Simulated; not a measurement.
# MoS+ (doublet): PBE, r2SCAN, B97M-V, PBE0, B3LYP, wB97M-V, B2PLYP, RPA-PBE over vertical gaps between states, def2-SVP

How well do these functionals follow the top wave-function level for MoS+ (doublet) over vertical gaps between states?

Method: def2-SVP, all electrons in the functionals, frozen cores in the correlation of double hybrids and RPA; program: unnamed code, Gaussian basis.

The runs, in order: PBE, r2SCAN, B97M-V, PBE0, B3LYP, wB97M-V, B2PLYP, RPA-PBE, at charge 1, doublet; charge 1, quartet.

10 further runs of the same task are left out: 3 that didn't finish, 7 set aside as unsound or not needed.

### 1 What is computed

The geometry is a PBE0/def2-TZVP stationary point (not a proven minimum). No spin-orbit coupling is included. Elements past krypton take def2 core potentials.

2 atoms, charge 1, spin multiplicity 2.

Atoms are counted from 1 here; the program's logs count them from 0.

Bond lengths: Mo1–S2 2.025 Å.

No dispersion term is added; B97M-V, wB97M-V hold VV10 nonlocal correlation. B3LYP takes the VWN-RPA correlation.

The geometry shown and the zero of energy belong to the point charge 1, doublet. The yardstick, UCCSD(T), and other wave-function levels (R restricted, U unrestricted, valence and pair active spaces) come from earlier runs.

### 2 PBE, charge 1, doublet

in.yaml

```yaml
crystal:
  periodic: [false, false, false]
  atoms:
    - {symbol: Mo, position_ang: [0.000000, 0.000000, 0.000000]}
    - {symbol: S, position_ang: [0.000000, 0.000000, 2.024800]}
basis:
  gaussian: {orbitals: def2-SVP}
total_charge: 1
magnetization: {spin_polarized: true, initial_magnetization: 1}
hamiltonian: {xc: {name: PBE}}
output: {orbitals: {seedname: orbitals}}
```

Launch:

```sh
$ dft run in.yaml --threads 1 --pin off --events-out ev --progress --plain --max-ram 2393MiB
```

Output:

```text
Functional definition: PBE
  name "PBE"
  cite "Perdew, Burke & Ernzerhof, Phys. Rev. Lett. 77, 3865 (1996) doi:10.1103/PhysRevLett.77.3865"
  parent pbe
  parameter kappa = 0.804
  parameter beta = 0.06672455060314922
  exchange = pbe_x(kappa = kappa, mu = beta*pi^2/3)
  correlation = pbe_c(beta = beta)
508 factors; their error is unknown
mean field evaluation 1: about -12666.8412 eV, gradient 3.4e1 eV
mean field evaluation 2: about -12612.5021 eV, gradient 8.3e1 eV
mean field evaluation 4: about -12666.7753 eV, gradient 3.7e1 eV
mean field evaluation 8: about -12673.5286 eV, gradient 3.4e0 eV
mean field evaluation 16: about -12672.7246 eV, gradient 7.6e0 eV
mean field evaluation 32: about -12673.1727 eV, gradient 6.2e-1 eV
mean field evaluation 64: about -12673.4584 eV, gradient 1.3e0 eV
mean field evaluation 96: about -12672.7246 eV, gradient 7.6e0 eV
mean field evaluation 128: about -12673.9400 eV, gradient 1.2e0 eV
mean field evaluation 160: about -12674.0808 eV, gradient 6.4e-2 eV
mean field -12674.08086734 eV, -465.7638810742 hartree, gradient 1.8e-5 eV, S^2 1.728485; 14 other end points of the search recorded, 0 dependent functions left out
reference -12674.08090677 eV, -465.7638825230 hartree; 15, 14 occupied and 34, 35 virtual orbitals, 508 factors
Total energy: -12674.08090677 eV, -465.7638825230 hartree
```

It took 46 s on 1 thread of AMD EPYC, shared host.

From the report: ⟨S²⟩ of the determinant 1.728 (pure doublet: 0.75). The determinant is far from a pure spin state, so its energy mixes those of several spin states (harmless only where they are near-degenerate, as at dissociation).

### 3 PBE, charge 1, quartet

in.yaml: that of step 2 with these lines changed.

```diff
@@ -8,3 +8,3 @@
 total_charge: 1
-magnetization: {spin_polarized: true, initial_magnetization: 1}
+magnetization: {spin_polarized: true, initial_magnetization: 3}
 hamiltonian: {xc: {name: PBE}}
```

Launched as before.

Output:

```text
Functional definition: PBE
  name "PBE"
  cite "Perdew, Burke & Ernzerhof, Phys. Rev. Lett. 77, 3865 (1996) doi:10.1103/PhysRevLett.77.3865"
  parent pbe
  parameter kappa = 0.804
  parameter beta = 0.06672455060314922
  exchange = pbe_x(kappa = kappa, mu = beta*pi^2/3)
  correlation = pbe_c(beta = beta)
508 factors; their error is unknown
mean field evaluation 1: about -12668.6973 eV, gradient 2.9e1 eV
mean field evaluation 2: about -12658.1260 eV, gradient 5.2e1 eV
mean field evaluation 4: about -12674.5288 eV, gradient 6.2e0 eV
mean field evaluation 8: about -12674.7934 eV, gradient 1.3e-1 eV
mean field evaluation 16: about -12674.7693 eV, gradient 7.9e-5 eV
mean field evaluation 32: about -12672.9723 eV, gradient 4.5e0 eV
mean field evaluation 64: about -12673.8955 eV, gradient 7.5e-1 eV
mean field -12674.76925251 eV, -465.7891787627 hartree, gradient 1.9e-5 eV, S^2 3.856655; 5 other end points of the search recorded, 0 dependent functions left out
reference -12674.76929379 eV, -465.7891802795 hartree; 16, 13 occupied and 33, 36 virtual orbitals, 508 factors
Total energy: -12674.76929379 eV, -465.7891802795 hartree
```

Run time: 19 s. Hardware: 1 thread of AMD EPYC, shared host.

From the report: ⟨S²⟩ of the determinant 3.857 (pure quartet: 3.75).

From charge 1, doublet: -0.688 eV.

### 4 r2SCAN, charge 1, doublet

in.yaml

```yaml
crystal:
  periodic: [false, false, false]
  atoms:
    - {symbol: Mo, position_ang: [0.000000, 0.000000, 0.000000]}
    - {symbol: S, position_ang: [0.000000, 0.000000, 2.024800]}
basis:
  gaussian: {orbitals: def2-SVP}
total_charge: 1
magnetization: {spin_polarized: true, initial_magnetization: 1}
hamiltonian: {xc: {name: r2SCAN}}
output: {forces: true}
```

The command is unchanged.

Output, cut to the lines that bear on the results:

```text
Functional definition: r2SCAN
  name "r2SCAN"
  cite "Furness, Kaplan, Ning, Perdew & Sun, J. Phys. Chem. Lett. 11, 8208 (2020) doi:10.1021/acs.jpclett.0c02405"
  cite "Furness, Kaplan, Ning, Perdew & Sun, J. Phys. Chem. Lett. 11, 9248 (2020) doi:10.1021/acs.jpclett.0c03077"
  parent r2scan
[...]
508 factors; their error is unknown
[...]
mean field -12678.16257060 eV, -465.9138809024 hartree, gradient 2.1e-5 eV, S^2 1.765813; 15 other end points of the search recorded, 0 dependent functions left out
[...]
reference -12678.16258317 eV, -465.9138813643 hartree; 15, 14 occupied and 34, 35 virtual orbitals, 508 factors
Total energy: -12678.16258317 eV, -465.9138813643 hartree
Atom 0 at     0.000000     0.000000     0.000000 Å, force    -0.000000     0.000000    -0.644100 eV/Å
Atom 1 at     0.000000     0.000000     2.024800 Å, force    -0.000000    -0.000000     0.644100 eV/Å
Dipole moment:     0.000000     0.000000    -0.661977 e Å
```

It took 55 s on 1 thread of AMD EPYC, shared host.

From the report: ⟨S²⟩ of the determinant 1.766 (pure doublet: 0.75). The determinant is far from a pure spin state, so its energy mixes those of several spin states (harmless only where they are near-degenerate, as at dissociation).

### 5 r2SCAN, charge 1, quartet

in.yaml: that of step 4 with these lines changed.

```diff
@@ -8,3 +8,3 @@
 total_charge: 1
-magnetization: {spin_polarized: true, initial_magnetization: 1}
+magnetization: {spin_polarized: true, initial_magnetization: 3}
 hamiltonian: {xc: {name: r2SCAN}}
```

Launched as before.

Output, cut to the lines that bear on the results:

```text
Functional definition: r2SCAN
  name "r2SCAN"
  cite "Furness, Kaplan, Ning, Perdew & Sun, J. Phys. Chem. Lett. 11, 8208 (2020) doi:10.1021/acs.jpclett.0c02405"
  cite "Furness, Kaplan, Ning, Perdew & Sun, J. Phys. Chem. Lett. 11, 9248 (2020) doi:10.1021/acs.jpclett.0c03077"
  parent r2scan
[...]
508 factors; their error is unknown
[...]
mean field -12678.99383830 eV, -465.9444294268 hartree, gradient 3.5e-5 eV, S^2 3.970364; 6 other end points of the search recorded, 0 dependent functions left out
[...]
reference -12678.99385089 eV, -465.9444298896 hartree; 16, 13 occupied and 33, 36 virtual orbitals, 508 factors
Total energy: -12678.99385089 eV, -465.9444298896 hartree
Atom 0 at     0.000000     0.000000     0.000000 Å, force    -0.000000     0.000000    -1.457617 eV/Å
Atom 1 at     0.000000     0.000000     2.024800 Å, force     0.000000    -0.000000     1.457617 eV/Å
Dipole moment:     0.000000     0.000000    -0.648475 e Å
```

Run time: 25 s. Hardware: 1 thread of AMD EPYC, shared host.

From the report: ⟨S²⟩ of the determinant 3.970 (pure quartet: 3.75).

From charge 1, doublet: -0.831 eV.

### 6 B97M-V, charge 1, doublet

in.yaml: that of step 5 with these lines changed.

```diff
@@ -8,4 +8,3 @@
 total_charge: 1
-magnetization: {spin_polarized: true, initial_magnetization: 3}
-hamiltonian: {xc: {name: r2SCAN}}
-output: {forces: true}
+magnetization: {spin_polarized: true, initial_magnetization: 1}
+hamiltonian: {xc: {name: B97M-V}}
```

The command is unchanged.

Output, cut to the lines that bear on the results:

```text
Functional definition: B97M-V
  name "B97M-V"
  cite "Mardirossian & Head-Gordon, J. Chem. Phys. 142, 074111 (2015) doi:10.1063/1.4907719"
  cite "Becke, J. Chem. Phys. 107, 8554 (1997) doi:10.1063/1.475007"
  cite "Vydrov & Van Voorhis, J. Chem. Phys. 133, 244103 (2010) doi:10.1063/1.3521275"
  # Of w^i u^j: cxij and so on, Table III.
[...]
  gx(w, u) = cx00 + cx01*u + cx02*u^2 + (cx10 + cx11*u)*w
  gss(w, u) = css00 + css02*u^2 + css10*w + (css32*w^3 + css42*w^4)*u^2
  gos(w, u) = cos00 + cos01*u + cos03*u^3 + cos10*w + cos32*w^3*u^2
[...]
      + integral(e_c_pw_mod_opposite_spin*gos(b97_w_opposite, b97_u_opposite)) + vv10(b, c)
508 factors; their error is unknown
[...]
mean field -12675.04020346 eV, -465.7991360265 hartree, gradient 3.6e-6 eV, S^2 1.737973; 13 other end points of the search recorded, 0 dependent functions left out
reference -12675.04026364 eV, -465.7991382381 hartree; 15, 14 occupied and 34, 35 virtual orbitals, 508 factors
Total energy: -12675.04026364 eV, -465.7991382381 hartree
```

Wall time 2.1 min (1 thread of AMD EPYC, shared host).

From the report: ⟨S²⟩ of the determinant 1.738 (pure doublet: 0.75). The determinant is far from a pure spin state, so its energy mixes those of several spin states (harmless only where they are near-degenerate, as at dissociation).

### 7 B97M-V, charge 1, quartet

in.yaml: that of step 6 with these lines changed.

```diff
@@ -8,3 +8,3 @@
 total_charge: 1
-magnetization: {spin_polarized: true, initial_magnetization: 1}
+magnetization: {spin_polarized: true, initial_magnetization: 3}
 hamiltonian: {xc: {name: B97M-V}}
```

Same command.

Output, cut to the lines that bear on the results:

```text
Functional definition: B97M-V
  name "B97M-V"
  cite "Mardirossian & Head-Gordon, J. Chem. Phys. 142, 074111 (2015) doi:10.1063/1.4907719"
  cite "Becke, J. Chem. Phys. 107, 8554 (1997) doi:10.1063/1.475007"
  cite "Vydrov & Van Voorhis, J. Chem. Phys. 133, 244103 (2010) doi:10.1063/1.3521275"
  # Of w^i u^j: cxij and so on, Table III.
[...]
  gx(w, u) = cx00 + cx01*u + cx02*u^2 + (cx10 + cx11*u)*w
  gss(w, u) = css00 + css02*u^2 + css10*w + (css32*w^3 + css42*w^4)*u^2
  gos(w, u) = cos00 + cos01*u + cos03*u^3 + cos10*w + cos32*w^3*u^2
[...]
      + integral(e_c_pw_mod_opposite_spin*gos(b97_w_opposite, b97_u_opposite)) + vv10(b, c)
508 factors; their error is unknown
[...]
mean field -12675.93684762 eV, -465.8320870913 hartree, gradient 4.5e-5 eV, S^2 3.958612; 5 other end points of the search recorded, 0 dependent functions left out
reference -12675.93690974 eV, -465.8320893742 hartree; 16, 13 occupied and 33, 36 virtual orbitals, 508 factors
Total energy: -12675.93690974 eV, -465.8320893742 hartree
```

Run time: 37 s. Hardware: 1 thread of AMD EPYC, shared host.

From the report: ⟨S²⟩ of the determinant 3.959 (pure quartet: 3.75).

From charge 1, doublet: -0.897 eV.

### 8 PBE0, charge 1, doublet

in.yaml: that of step 7 with these lines changed.

```diff
@@ -8,3 +8,4 @@
 total_charge: 1
-magnetization: {spin_polarized: true, initial_magnetization: 3}
-hamiltonian: {xc: {name: B97M-V}}
+magnetization: {spin_polarized: true, initial_magnetization: 1}
+hamiltonian: {xc: {name: PBE0}}
+output: {forces: true, orbitals: {seedname: orbitals}}
```

Same command.

Output, cut to the lines that bear on the results:

```text
Functional definition: PBE0
  name "PBE0"
  cite "Adamo & Barone, J. Chem. Phys. 110, 6158 (1999) doi:10.1063/1.478522"
  cite "Perdew, Burke & Ernzerhof, Phys. Rev. Lett. 77, 3865 (1996) doi:10.1103/PhysRevLett.77.3865"
  parent pbe
[...]
485 factors; integrals over basis functions are off by at most 1.3e-3 eV
[...]
mean field -12673.68934335 eV, -465.7494928328 hartree, gradient 2.4e-5 eV, S^2 1.747754; 6 other end points of the search recorded, 0 dependent functions left out
[...]
reference -12673.68937179 eV, -465.7494938780 hartree; 15, 14 occupied and 34, 35 virtual orbitals, 485 factors
Total energy: -12673.68937179 eV, -465.7494938780 hartree
Atom 0 at     0.000000     0.000000     0.000000 Å, force     0.000000    -0.000000    -0.349882 eV/Å
Atom 1 at     0.000000     0.000000     2.024800 Å, force    -0.000000     0.000000     0.349882 eV/Å
Dipole moment:     0.000000     0.000000    -0.706777 e Å
```

It took 11 s on 1 thread of AMD EPYC, shared host.

From the report: ⟨S²⟩ of the determinant 1.748 (pure doublet: 0.75). The determinant is far from a pure spin state, so its energy mixes those of several spin states (harmless only where they are near-degenerate, as at dissociation).

### 9 PBE0, charge 1, quartet

in.yaml: that of step 8 with these lines changed.

```diff
@@ -8,3 +8,3 @@
 total_charge: 1
-magnetization: {spin_polarized: true, initial_magnetization: 1}
+magnetization: {spin_polarized: true, initial_magnetization: 3}
 hamiltonian: {xc: {name: PBE0}}
```

The command is unchanged.

Output, cut to the lines that bear on the results:

```text
Functional definition: PBE0
  name "PBE0"
  cite "Adamo & Barone, J. Chem. Phys. 110, 6158 (1999) doi:10.1063/1.478522"
  cite "Perdew, Burke & Ernzerhof, Phys. Rev. Lett. 77, 3865 (1996) doi:10.1103/PhysRevLett.77.3865"
  parent pbe
[...]
485 factors; integrals over basis functions are off by at most 1.3e-3 eV
[...]
mean field -12674.50180773 eV, -465.7793503482 hartree, gradient 1.2e-5 eV, S^2 3.981236; 1 other end points of the search recorded, 0 dependent functions left out
[...]
reference -12674.50183730 eV, -465.7793514348 hartree; 16, 13 occupied and 33, 36 virtual orbitals, 485 factors
Total energy: -12674.50183730 eV, -465.7793514348 hartree
Atom 0 at     0.000000     0.000000     0.000000 Å, force     0.000000     0.000000    -1.127838 eV/Å
Atom 1 at     0.000000     0.000000     2.024800 Å, force    -0.000000    -0.000000     1.127838 eV/Å
Dipole moment:     0.000000     0.000000    -0.676703 e Å
```

It took 6.5 s on 1 thread of AMD EPYC, shared host.

From the report: ⟨S²⟩ of the determinant 3.981 (pure quartet: 3.75).

From charge 1, doublet: -0.812 eV.

### 10 B3LYP, charge 1, doublet

in.yaml

```yaml
crystal:
  periodic: [false, false, false]
  atoms:
    - {symbol: Mo, position_ang: [0.000000, 0.000000, 0.000000]}
    - {symbol: S, position_ang: [0.000000, 0.000000, 2.024800]}
basis:
  gaussian: {orbitals: def2-SVP}
total_charge: 1
magnetization: {spin_polarized: true, initial_magnetization: 1}
hamiltonian: {xc: {name: B3LYP}}
```

Same command.

Output, cut to the lines that bear on the results:

```text
Functional definition: B3LYP
  name "B3LYP"
  cite "Stephens, Devlin, Chabalowski & Frisch, J. Phys. Chem. 98, 11623 (1994) doi:10.1021/j100096a001"
  cite "Becke, Phys. Rev. A 38, 3098 (1988) doi:10.1103/PhysRevA.38.3098"
  cite "Lee, Yang & Parr, Phys. Rev. B 37, 785 (1988) doi:10.1103/PhysRevB.37.785"
  cite "Vosko, Wilk & Nusair, Can. J. Phys. 58, 1200 (1980) doi:10.1139/p80-159"
[...]
485 factors; integrals over basis functions are off by at most 1.3e-3 eV
[...]
mean field -12678.89762671 eV, -465.9408937161 hartree, gradient 1.7e-5 eV, S^2 1.723923; 6 other end points of the search recorded, 0 dependent functions left out
reference -12678.89782799 eV, -465.9409011131 hartree; 15, 14 occupied and 34, 35 virtual orbitals, 485 factors
Total energy: -12678.89782799 eV, -465.9409011131 hartree
```

It took 9.5 s on 1 thread of AMD EPYC, shared host.

From the report: ⟨S²⟩ of the determinant 1.724 (pure doublet: 0.75). The determinant is far from a pure spin state, so its energy mixes those of several spin states (harmless only where they are near-degenerate, as at dissociation).

### 11 B3LYP, charge 1, quartet

in.yaml: that of step 10 with these lines changed.

```diff
@@ -8,3 +8,3 @@
 total_charge: 1
-magnetization: {spin_polarized: true, initial_magnetization: 1}
+magnetization: {spin_polarized: true, initial_magnetization: 3}
 hamiltonian: {xc: {name: B3LYP}}
```

The command is unchanged.

Output, cut to the lines that bear on the results:

```text
Functional definition: B3LYP
  name "B3LYP"
  cite "Stephens, Devlin, Chabalowski & Frisch, J. Phys. Chem. 98, 11623 (1994) doi:10.1021/j100096a001"
  cite "Becke, Phys. Rev. A 38, 3098 (1988) doi:10.1103/PhysRevA.38.3098"
  cite "Lee, Yang & Parr, Phys. Rev. B 37, 785 (1988) doi:10.1103/PhysRevB.37.785"
  cite "Vosko, Wilk & Nusair, Can. J. Phys. 58, 1200 (1980) doi:10.1139/p80-159"
[...]
485 factors; integrals over basis functions are off by at most 1.3e-3 eV
[...]
mean field -12679.54012690 eV, -465.9645051628 hartree, gradient 3.9e-5 eV, S^2 3.888315; 3 other end points of the search recorded, 0 dependent functions left out
reference -12679.54032768 eV, -465.9645125412 hartree; 16, 13 occupied and 33, 36 virtual orbitals, 485 factors
Total energy: -12679.54032768 eV, -465.9645125412 hartree
```

Run time: 5.5 s. Hardware: 1 thread of AMD EPYC, shared host.

From the report: ⟨S²⟩ of the determinant 3.888 (pure quartet: 3.75).

From charge 1, doublet: -0.642 eV.

### 12 wB97M-V, charge 1, doublet

in.yaml: that of step 11 with these lines changed.

```diff
@@ -8,3 +8,4 @@
 total_charge: 1
-magnetization: {spin_polarized: true, initial_magnetization: 3}
-hamiltonian: {xc: {name: B3LYP}}
+magnetization: {spin_polarized: true, initial_magnetization: 1}
+hamiltonian: {xc: {name: wB97M-V}}
+output: {forces: true, orbitals: {seedname: orbitals}}
```

Same command.

Output, cut to the lines that bear on the results:

```text
Functional definition: wB97M-V
  name "wB97M-V"
  cite "Mardirossian & Head-Gordon, J. Chem. Phys. 144, 214110 (2016) doi:10.1063/1.4952647"
  cite "Becke, J. Chem. Phys. 107, 8554 (1997) doi:10.1063/1.475007"
  cite "Vydrov & Van Voorhis, J. Chem. Phys. 133, 244103 (2010) doi:10.1063/1.3521275"
  # Of w^i u^j: cxij and so on, Table III.
[...]
  gx(w, u) = 1 - cx + cx01*u + cx10*w
  gss(w, u) = css00 + css04*u^4 + css10*w + css20*w^2 + css43*w^4*u^3
  gos(w, u) = cos00 + cos10*w + (cos20 + cos21*u)*w^2 + (cos60 + cos61*u)*w^6
[...]
      + integral(e_c_pw_mod_opposite_spin*gos(b97_w_opposite, b97_u_opposite)) + vv10(b, c)
485 factors; integrals over basis functions are off by at most 1.3e-3 eV
131 factors; integrals over basis functions are off by at most 6.2e-5 eV
[...]
mean field -12674.57890167 eV, -465.7821834982 hartree, gradient 7.7e-6 eV, S^2 1.716086; 8 other end points of the search recorded, 0 dependent functions left out
[...]
reference -12674.57895243 eV, -465.7821853637 hartree; 15, 14 occupied and 34, 35 virtual orbitals, 485 factors
Total energy: -12674.57895243 eV, -465.7821853637 hartree
Atom 0 at     0.000000     0.000000     0.000000 Å, force    -0.000000    -0.000000    -0.053886 eV/Å
Atom 1 at     0.000000     0.000000     2.024800 Å, force     0.000000    -0.000000     0.053886 eV/Å
Dipole moment:     0.000000     0.000000    -0.773929 e Å
```

It took 85 s on 1 thread of AMD EPYC, shared host; peak memory 0.26 GiB.

From the report: ⟨S²⟩ of the determinant 1.716 (pure doublet: 0.75). The determinant is far from a pure spin state, so its energy mixes those of several spin states (harmless only where they are near-degenerate, as at dissociation).

### 13 wB97M-V, charge 1, quartet

in.yaml: that of step 12 with these lines changed.

```diff
@@ -8,3 +8,3 @@
 total_charge: 1
-magnetization: {spin_polarized: true, initial_magnetization: 1}
+magnetization: {spin_polarized: true, initial_magnetization: 3}
 hamiltonian: {xc: {name: wB97M-V}}
```

Launched as before.

Output, cut to the lines that bear on the results:

```text
Functional definition: wB97M-V
  name "wB97M-V"
  cite "Mardirossian & Head-Gordon, J. Chem. Phys. 144, 214110 (2016) doi:10.1063/1.4952647"
  cite "Becke, J. Chem. Phys. 107, 8554 (1997) doi:10.1063/1.475007"
  cite "Vydrov & Van Voorhis, J. Chem. Phys. 133, 244103 (2010) doi:10.1063/1.3521275"
  # Of w^i u^j: cxij and so on, Table III.
[...]
  gx(w, u) = 1 - cx + cx01*u + cx10*w
  gss(w, u) = css00 + css04*u^4 + css10*w + css20*w^2 + css43*w^4*u^3
  gos(w, u) = cos00 + cos10*w + (cos20 + cos21*u)*w^2 + (cos60 + cos61*u)*w^6
[...]
      + integral(e_c_pw_mod_opposite_spin*gos(b97_w_opposite, b97_u_opposite)) + vv10(b, c)
485 factors; integrals over basis functions are off by at most 1.3e-3 eV
131 factors; integrals over basis functions are off by at most 6.2e-5 eV
[...]
mean field -12675.33018762 eV, -465.8097927478 hartree, gradient 1.5e-5 eV, S^2 3.967854; 1 other end points of the search recorded, 0 dependent functions left out
[...]
reference -12675.33023655 eV, -465.8097945456 hartree; 16, 13 occupied and 33, 36 virtual orbitals, 485 factors
Total energy: -12675.33023655 eV, -465.8097945456 hartree
Atom 0 at     0.000000     0.000000     0.000000 Å, force    -0.000000    -0.000000    -0.901529 eV/Å
Atom 1 at     0.000000     0.000000     2.024800 Å, force     0.000000    -0.000000     0.901529 eV/Å
Dipole moment:     0.000000     0.000000    -0.756478 e Å
```

It took 23 s on 1 thread of AMD EPYC, shared host.

From the report: ⟨S²⟩ of the determinant 3.968 (pure quartet: 3.75).

From charge 1, doublet: -0.751 eV.

[end of part 1 of 2]
